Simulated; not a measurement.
**GaIr2: what a guessed cell relaxes into**

The task: take a trial cell of GaIr2 to zero force and stress.

Method: DFT PBE, scalar-relativistic, plane waves, PAW.

### Step 1. The starting structure

Symmetry: P4/mmm, No. 123, tetragonal system. Conventional cell: a = 4.079 Å, b = 4.079 Å, c = 2.690 Å, α = 90.00°, β = 90.00°, γ = 90.00°. Around Ga (site symmetry 4/mmm) lie 8 Ir at 2.44 Å and 2 Ga at 2.69 Å. Around Ir (site symmetry mmm) lie 4 Ga at 2.44 Å and 2 Ir at 2.69 Å.

As a file:

```xyz
3
Lattice="4.0788 0.0000 0.0000 0.0000 4.0788 0.0000 0.0000 0.0000 2.6896" Properties=species:S:1:pos:R:3 pbc="T T T"
Ga    0.0000    0.0000    0.0000
Ir    2.0394    0.0000    1.3448
Ir    0.0000    2.0394    1.3448
```

Recipe of the guess: species swapped into a database cell of Hg2Rh (P4/mmm, No. 123), with Ir on the Hg sites and Ga on the Rh sites. Lengths come from tabulated atomic sizes and are only a guess.

### Step 2. Probe: one point on a coarse mesh

Contents of input.yaml:

```yaml
crystal:
  lattice:
    - [4.078845, 0.0, 0.0]
    - [0.0, 4.078845, 0.0]
    - [0.0, 0.0, 2.6896094]
  atoms:
    - { symbol: Ga, position: [0.0, 0.0, 0.0] }
    - { symbol: Ir, position: [0.5, 0.0, 0.5] }
    - { symbol: Ir, position: [0.0, 0.5, 0.5] }
basis:
  ecutwfc: 420
kpoints:
  mp_grid: { grid: [4, 4, 6] }
hamiltonian:
  xc: pbe
scf:
  occupations: { method: gaussian, width: 0.1 }
  lower_state_search: "off"
output:
  forces: true
  stress: true
  eigenvalues: true
```

Started as:

```
$ dft run input.yaml --threads 1 --pin off --max-ram 2560MiB --backend cpu --events-out ev --progress --plain --runs-dir out
```

Standard output (excerpt; [...] marks lines left out):

```text
Warning: RAYON_NUM_THREADS=1 ignored (pool sized by the plan → 1); use --threads N
[...]
Pseudopotentials: kind: paw
Pseudopotential: Ga, paw, valence charge 13, recommended cutoff 420 eV (normal), Ga.paw
Pseudopotential: Ir, paw, valence charge 17, recommended cutoff 420 eV (normal), Ir.paw
Functional definition: PBE
[...]
Crystal: 3 atoms, lattice volume = 44.747 Å³
Basis set: ecut = 420 eV, 881 PW (Γ), exchange–correlation on 60×60×36 points (8 copies of the dense FFT grid, shifted against one another)
Bands: 29, of which v1, the nominal top of the filled ones, is band 24 counted from 1 (23 counted from 0)
Symmetry: 16 space group operations
Space group: P4/mmm (ITA 123), of the structure as read, at distance tolerance 3.6e-5 Å
[...]
SCF iter   8: F=-27652.025577 eV  HF=-27652.025577 eV  |F-HF|=2.36e-9  |Δ(HF+E_count)|=   1.52e-8  Δρ=3.91e-6  dr2=1.01e-8  ethr=2.13e-10  ⟨swp⟩=7.2  Hψ=2524  notcnv=0
[...]
SCF converged after 8 iterations
Free energy (F): -27652.025577 eV
[...]
E sigma→0 (E₀):  -27652.015735 eV
Entropy (-TS):   -0.019684 eV (-6.561 meV/atom)
Fermi energy:    19.349150 eV
[...]
--- Forces (eV/Å), atoms counted from 1 ---
  atom   1  Ga    -0.00000000     0.00000000     0.00000000
  atom   2  Ir     0.00000000     0.00000000     0.00000000
  atom   3  Ir     0.00000000     0.00000000     0.00000000
[...]
--- Stress (GPa, compression-positive) ---
       19.971429       0.000000       0.000000
        0.000000      19.971429       0.000000
        0.000000       0.000000      38.944925
  P = ⅓ Tr σ = 26.2959 GPa (262.959 kbar)
--- Band table (eV; the first three rows and the last of 24) ---
[...]
```

Run time: 1.7 s. Hardware: 1 thread of Arm Neoverse V2, shared host; peak memory 0.31 GiB.

Read-out: pressure 26.3 GPa, largest force 0.00 eV/Å, gap on this mesh none (metal). A guess like this is first relaxed loosely on the coarse mesh.

(Part 1 of 3 ends here.)
